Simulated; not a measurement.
# Zr2O: a stacking-fault curve, part 2 of 2

The task, for Zr2O: slide the crystal rigidly across a (1 0 0) plane.

DFT PBE, scalar-relativistic, plane waves, PAW. The steps go on from the part before.

## (8) At f = 0.250

Input file input.yaml:

```yaml
crystal:
  lattice:
    - [0.0, -4.8524254661, 0.0]
    - [0.0, 0.0, -4.8524254661]
    - [9.7048509322, -1.2131063665, 1.2131063665]
  atoms:
    - { symbol: Zr, position: [0.734375, 0.265625, 0.0625] }
    - { symbol: Zr, position: [0.609375, 0.390625, 0.5625] }
    - { symbol: Zr, position: [0.671875, 0.828125, 0.3125] }
    - { symbol: Zr, position: [0.546875, 0.953125, 0.8125] }
    - { symbol: Zr, position: [0.234375, 0.765625, 0.0625] }
    - { symbol: Zr, position: [0.109375, 0.890625, 0.5625] }
    - { symbol: Zr, position: [0.171875, 0.328125, 0.3125] }
    - { symbol: Zr, position: [0.046875, 0.453125, 0.8125] }
    - { symbol: O, position: [0.765625, 0.234375, 0.9375] }
    - { symbol: O, position: [0.890625, 0.109375, 0.4375] }
    - { symbol: O, position: [0.453125, 0.546875, 0.1875] }
    - { symbol: O, position: [0.328125, 0.671875, 0.6875] }
basis:
  ecutwfc: 420
kpoints:
  mp_grid: { grid: [10, 10, 5] }
hamiltonian:
  xc: pbe
scf:
  occupations: { method: gaussian, width: 0.15 }
output:
  forces: true
  stress: true
  eigenvalues: true
  write_density: true
  write_potential: true
  elf: true
  volumetric_format: npy
```

On the command line:

```
dft run input.yaml --threads 2 --pin off --max-ram 5120MiB --backend cpu --events-out ev --progress --plain --runs-dir out
```

Log:

```text
Warning: RAYON_NUM_THREADS=2 ignored (pool sized by the plan → 2); use --threads N
Engine: dft, x86_64-unknown-linux-gnu
Pseudopotentials: kind: paw
Pseudopotential: Zr, paw, valence charge 12, recommended cutoff 420 eV (normal), Zr.paw
Pseudopotential: O, paw, valence charge 6, recommended cutoff 420 eV (normal), O.paw
Functional definition: PBE
  parameter kappa = 0.804
  parameter beta = 0.06672455060314922
  exchange = pbe_x(kappa = kappa, mu = beta*pi^2/3)
  correlation = pbe_c(beta = beta)
Crystal: 12 atoms, lattice volume = 228.511 Å³
Basis set: ecut = 420 eV, 4463 PW (Γ), exchange–correlation on 72×72×144 points (8 copies of the dense FFT grid, shifted against one another)
Bands: 72, of which v1, the nominal top of the filled ones, is band 60 counted from 1 (59 counted from 0)
Symmetry: 2 space group operations
Space group: Cm (ITA 8), of the structure as read, at distance tolerance 6.1e-5 Å
k-points: 141 of 500 (time reversal used)
Non-local potential: Zr, projectors of the file, l = 0: 3, l = 1: 2, l = 2: 2, l = 3: 2
Non-local potential: O, projectors of the file, l = 0: 2, l = 1: 2, l = 2: 1
PAW form: soft (Blöchl's): semilocal exchange-correlation on the pseudo side does not see the compensation charge
PAW one-centre angular grid: Zr, 590 points (default); XC on 64 Gauss nodes
PAW one-centre angular grid: O, 110 points (default); XC on 64 Gauss nodes
Initial density: superposition of atomic densities (neutral atoms: chi_scale 0, normalization atom), corrected by the library's trained network
Initial wavefunctions: pseudopotential atomic-orbital guess
Functional: x = pbe(κ = 0.804, μ = 0.2195149727645171), c = pbe(β = 0.06672455060314922)
SCF iter   1: F=—  HF=-35730.169469 eV  |F-HF|=—  |Δ(HF+E_count)|=         —  Δρ=3.97e-2  dr2=2.19e1  ethr=1.77e-3  ⟨swp⟩=6.5  Hψ=43080  notcnv=0
preconditioner: auto → Kerker (q_TF=auto, 2.451 Å⁻¹)  [metal: Δε(μ)=0.001 eV  Ē_g=5.390 eV  σ=0.150 eV  W_gap=0.00  n_scr=52 (ndim 8)  ℏωp=17.0 eV  f_vac=0.001  D(μ)=11.13/eV (n_scr^D=102)]
SCF iter   2: F=—  HF=-35728.724269 eV  |F-HF|=—  |Δ(HF+E_count)|=    1.45e0  Δρ=1.78e-2  dr2=5.42e0  ethr=1.77e-3  ⟨swp⟩=2.3  Hψ=16676  notcnv=0  defer=319
SCF iter   3: F=—  HF=-35728.318308 eV  |F-HF|=—  |Δ(HF+E_count)|=   4.06e-1  Δρ=5.37e-3  dr2=1.41e-1  ethr=1.77e-3  ⟨swp⟩=2.4  Hψ=13129  notcnv=0  defer=320
SCF iter   4: F=—  HF=-35728.289721 eV  |F-HF|=—  |Δ(HF+E_count)|=   2.86e-2  Δρ=2.36e-3  dr2=4.36e-2  ethr=1.18e-4  ⟨swp⟩=2.1  Hψ=15137  notcnv=0  defer=297
SCF iter   5: F=—  HF=-35728.284762 eV  |F-HF|=—  |Δ(HF+E_count)|=   4.96e-3  Δρ=6.83e-4  dr2=2.69e-3  ethr=3.64e-5  ⟨swp⟩=2.0  Hψ=12358  notcnv=0  defer=296
SCF iter   6: F=—  HF=-35728.284591 eV  |F-HF|=—  |Δ(HF+E_count)|=   1.71e-4  Δρ=2.83e-4  dr2=3.16e-4  ethr=2.24e-6  ⟨swp⟩=2.0  Hψ=17212  notcnv=0  defer=296
SCF iter   7: F=—  HF=-35728.284564 eV  |F-HF|=—  |Δ(HF+E_count)|=   2.67e-5  Δρ=6.54e-5  dr2=1.37e-5  ethr=2.64e-7  ⟨swp⟩=2.0  Hψ=13278  notcnv=0  defer=296
SCF iter   8: F=—  HF=-35728.284851 eV  |F-HF|=—  |Δ(HF+E_count)|=   2.86e-4  Δρ=2.49e-5  dr2=1.71e-6  ethr=1.14e-8  ⟨swp⟩=2.0  Hψ=17281  notcnv=0  defer=296
SCF iter   9: F=—  HF=-35728.284851 eV  |F-HF|=—  |Δ(HF+E_count)|=   9.67e-8  Δρ=9.53e-6  dr2=2.38e-7  ethr=1.43e-9  ⟨swp⟩=2.0  Hψ=13673  notcnv=0  defer=296
SCF iter  10: F=-35728.284851 eV  HF=-35728.284851 eV  |F-HF|=5.34e-9  |Δ(HF+E_count)|=   2.14e-8  Δρ=2.16e-6  dr2=1.41e-8  ethr=8.33e-11  ⟨swp⟩=16.8  Hψ=72451  notcnv=0
SCF 1 converged in 10 iterations: F = -35728.284851 eV  dr2 = 1.41e-8
SCF converged after 10 iterations
Free energy (F): -35728.284851 eV
Harris-Foulkes:  -35728.284851 eV  (|F-HF|=5.34e-9)
Internal energy: -35728.146727 eV  (E = F + TS)
E sigma→0 (E₀):  -35728.215789 eV
Entropy (-TS):   -0.138124 eV (-11.510 meV/atom)
Fermi energy:    12.538279 eV
--- Per-component energies (eV) ---
  E_band       = -963.332182
  E_kinetic    = 3412.023623
  E_local      = -7658.840612  (includes V_loc(G=0)·N_el)
  E_nonlocal   = 841.660948
  E_hartree    = 2573.061009
  E_xc         = -1592.240308
  E_vxc        = -1909.268764  (∫ρ·V_xc dr)
  E_paw        = -24273.443172  (= ΣΔE_a)
  E_vpaw       = -795.038511  (= ΣTr[D̂ρ^β])
  E_aug_tail   = 0.010540  (compensation charges beyond the density's cutoff)
  E_ewald      = -9030.378756
  E_smearing   = -0.138124  (= −TS)
  E_closure    = 0.000000  (closes the sum)
  Σ components = -35728.284851   (vs F -35728.284851, Δ=0.00e0)
--- Forces (eV/Å), atoms counted from 1 ---
  atom   1  Zr   100.12394543    -1.86684471     1.86684471
  atom   2  Zr     0.18019461     0.04605040    -0.04605040
  atom   3  Zr     0.09683748     0.01870657    -0.00160814
  atom   4  Zr    -2.57727413     1.38467524     1.67025978
  atom   5  Zr     1.34249035     0.14771788    -0.14771788
  atom   6  Zr     0.38646648     0.04816936    -0.04816936
  atom   7  Zr     0.09683748     0.00160814    -0.01870657
  atom   8  Zr    -2.57727413    -1.67025978    -1.38467524
  atom   9  O    -96.99948621     0.71040667    -0.71040667
  atom  10  O     -0.22724408     0.02839044    -0.02839044
  atom  11  O      0.14883447     1.08503470    -1.08503470
  atom  12  O      0.00565721     0.06636151    -0.06636151
  max |Σ_I F_I| component: 1.64e-5 eV/Å
--- Stress (GPa, compression-positive) ---
       89.665815       0.646472      -0.646472
        0.646472       2.458233       1.458913
       -0.646472       1.458913       2.458233
  P = ⅓ Tr σ = 31.5274 GPa (315.274 kbar)
--- Band table (eV; the first three rows and the last of 141) ---
  k-point 0: bands = ["-39.3276", "-36.7959", "-36.7520", "-36.7202", "-36.7108", "-36.5314", "-36.4795", "-36.3744", "-21.8885", "-15.8553", "-15.5137", "-15.2969", "-15.1083", "-14.9677", "-14.9609", "-14.8988", "-14.8841", "-14.8615", "-14.7497", "-14.6976", "-14.6797", "-14.6542", "-14.6282", "-14.5837", "-14.5811", "-14.5692", "-14.5300", "-14.4888", "-14.3270", "-14.3179", "-14.1673", "-14.1398", "-7.9667", "-7.0649", "-6.5233", "-4.5984", "1.2085", "1.6303", "5.2205", "5.3249", "5.3509", "5.7165", "6.3050", "6.5481", "7.0945", "7.1510", "7.2753", "7.7619", "8.2596", "9.7764", "10.2850", "10.6106", "10.7003", "10.9701", "11.1540", "11.3768", "11.5712", "11.6021", "11.7241", "12.0700", "12.6665", "12.9565", "13.4628", "13.6226", "14.1025", "14.1969", "14.4711", "14.7672", "14.8619", "14.9920", "15.0869", "15.1563"]
  k-point 1: bands = ["-39.3276", "-36.7959", "-36.7521", "-36.7202", "-36.7108", "-36.5313", "-36.4795", "-36.3744", "-21.8885", "-15.8610", "-15.4990", "-15.2969", "-15.1215", "-14.9679", "-14.9609", "-14.8924", "-14.8840", "-14.8576", "-14.7499", "-14.7378", "-14.6538", "-14.6531", "-14.6224", "-14.5892", "-14.5734", "-14.5679", "-14.5259", "-14.4920", "-14.3264", "-14.3184", "-14.1674", "-14.1429", "-7.9476", "-7.1218", "-6.4808", "-4.6028", "1.2088", "1.6300", "5.2103", "5.3122", "5.3278", "5.8061", "6.3328", "6.4612", "7.0328", "7.2127", "7.2601", "7.8070", "8.3281", "9.4887", "10.3924", "10.6701", "10.7750", "11.0426", "11.0944", "11.2148", "11.3828", "11.7060", "11.9434", "12.2433", "12.6891", "12.7620", "13.5389", "13.8089", "13.8529", "14.2296", "14.5814", "14.6854", "14.7387", "14.9405", "15.0287", "15.0988"]
  k-point 2: bands = ["-39.3276", "-36.7958", "-36.7522", "-36.7202", "-36.7108", "-36.5312", "-36.4795", "-36.3744", "-21.8885", "-15.8697", "-15.4742", "-15.2967", "-15.1438", "-14.9681", "-14.9609", "-14.8842", "-14.8838", "-14.8453", "-14.7768", "-14.7502", "-14.6511", "-14.6477", "-14.6091", "-14.5965", "-14.5671", "-14.5594", "-14.5201", "-14.4975", "-14.3253", "-14.3192", "-14.1677", "-14.1480", "-7.9131", "-7.2064", "-6.4231", "-4.6101", "1.2092", "1.6297", "5.1739", "5.2926", "5.3353", "5.9518", "6.3198", "6.3785", "6.9379", "7.2341", "7.2922", "7.8700", "8.5012", "9.1062", "10.4948", "10.6755", "10.8172", "10.9874", "11.0657", "11.1535", "11.4661", "11.7793", "12.0290", "12.2343", "12.8071", "12.9850", "13.4444", "13.6723", "13.7769", "14.1476", "14.4394", "14.7374", "14.8187", "14.9306", "14.9911", "15.1135"]
  k-point 140: bands = ["-39.3273", "-36.7682", "-36.7471", "-36.7394", "-36.7209", "-36.5155", "-36.4987", "-36.3734", "-21.8884", "-15.8940", "-15.4992", "-15.3201", "-15.1673", "-15.0261", "-15.0251", "-14.9790", "-14.8264", "-14.8125", "-14.7611", "-14.7276", "-14.6716", "-14.6368", "-14.6020", "-14.5504", "-14.5432", "-14.5315", "-14.5238", "-14.4684", "-14.3433", "-14.3113", "-14.1659", "-14.1407", "-7.8964", "-7.1933", "-6.4259", "-4.6080", "1.1974", "1.6405", "5.3305", "5.3742", "5.4995", "6.0105", "6.3947", "6.4024", "6.9881", "7.1730", "7.2424", "7.9437", "10.2421", "10.3242", "10.3708", "10.5773", "10.7166", "10.7838", "11.6311", "12.1747", "12.3752", "12.5790", "12.7270", "12.8374", "12.8774", "12.9151", "13.0316", "13.2740", "13.2886", "13.5957", "13.6268", "13.8618", "13.9705", "14.0362", "14.2774", "14.8281"]
```

Wall time 77 s (2 threads of INTEL XEON PLATINUM 8581C at 2.30GHz (Emerald Rapids), shared host); peak memory 1.7 GiB.

Axes a, b and c in the maps are those of this run's conventional cell (a, b, c = 6.862, 6.862, 9.855 Å).

Density in a lattice plane of the grid's cell (edges 6.86 and 9.86 Å, at 0.000 of the third edge), which holds Zr and O.

Values in e/Å³, 12 rows by 8 columns:
```
0.13 1.94 3.68 0.64 0.35 2.02 3.74 0.61
0.15 0.32 0.47 2.11 5.08 0.44 0.67 0.14
0.12 0.10 0.10 1.05 1.08 0.09 0.08 0.11
0.20 0.08 0.08 0.13 0.12 0.08 0.08 0.31
0.98 0.12 0.13 0.14 0.14 0.13 0.32 6.17
0.66 2.94 0.46 0.13 0.46 2.94 0.66 1.85
1.88 3.75 0.57 0.36 1.91 3.70 0.49 0.14
0.30 0.44 1.97 4.96 0.37 0.47 0.16 0.14
0.10 0.10 1.02 1.09 0.10 0.10 0.13 0.13
0.07 0.08 0.16 0.13 0.07 0.08 0.28 0.18
0.07 0.11 0.21 0.16 0.07 0.26 6.43 1.01
0.09 0.45 2.96 0.49 0.08 0.56 4.87 0.54
```
Columns run along the first of these edges and rows up along the second, over one cell in 8 and 12 even steps from the bottom left corner. Atoms in the plane (fractional): Zr at (0.73, 0.94), Zr at (0.61, 0.44), Zr at (0.23, 0.94), Zr at (0.11, 0.44), O at (0.77, 0.06), O at (0.89, 0.56), O at (0.45, 0.81), O at (0.33, 0.31).

ELF in the same plane.

Ten even steps from '0' (0.06) to '9' (0.82):
```
2187195011960961
3188782781687822
6236528897299316
7510059488022258
4431049994001234
1122112321121011
4113322234421477
9201466664103989
8011257631104948
1899324239981898
8719401087193131
9889177289792111
3652989716632542
1005947800136764
4204998402455555
3311231023311112
2443333342026630
1455455640299981
1211222320494870
1039993000156510
```
Columns run along the first of these edges and rows up along the second, over one cell in 16 and 20 even steps from the bottom left corner. Atoms in the plane (fractional): Zr at (0.73, 0.94), Zr at (0.61, 0.44), Zr at (0.23, 0.94), Zr at (0.11, 0.44), O at (0.77, 0.06), O at (0.89, 0.56), O at (0.45, 0.81), O at (0.33, 0.31).

Both are smooth fields of the valence electrons: close to the nuclei they are not physical.

Maxima of ELF outside the ion cores: 0.84 beside O, off the lines to its neighbours, 0.6 Å from O; 0.83 in the shell around O, 0.6 Å from O; 0.71 between the atoms, 2.0 Å from Zr.

## (9) Results of the scan

All points in order; energies are free energies above the reference cell:

| f | γ (mJ/m²) | shear traction (GPa) |
| --- | --- | --- |
| 0.000 | 0 | 0.0 |
| 0.083 | 1470 | 62.5 |
| 0.167 | 8165 | 162.3 |
| 0.250 | 14546 | -5.3 |
| 0.333 | 7800 | -160.8 |
| 0.500 | 58 | 0.0 |

Not run, since symmetry makes them alike: 0.667 repeats 0.333, 0.833 repeats 0.167. Energy, pressure and gap are the same there.

## (10) Summary of results

This closing draws on all 2 parts.

| quantity | value |
| --- | --- |
| highest fault energy sampled | 14546 mJ/m² at f = 0.250 |
| largest shear traction sampled | 162.3 GPa |

**Reading.** Of the points run, the one at f = 0.250 is highest, 14546 mJ/m². Nothing is relaxed, so these energies are upper bounds; letting the layers move apart would lower them. Where forces pass 15 eV/Å atoms stand far too close, the PAW spheres overlap strongly and those numbers are rough.
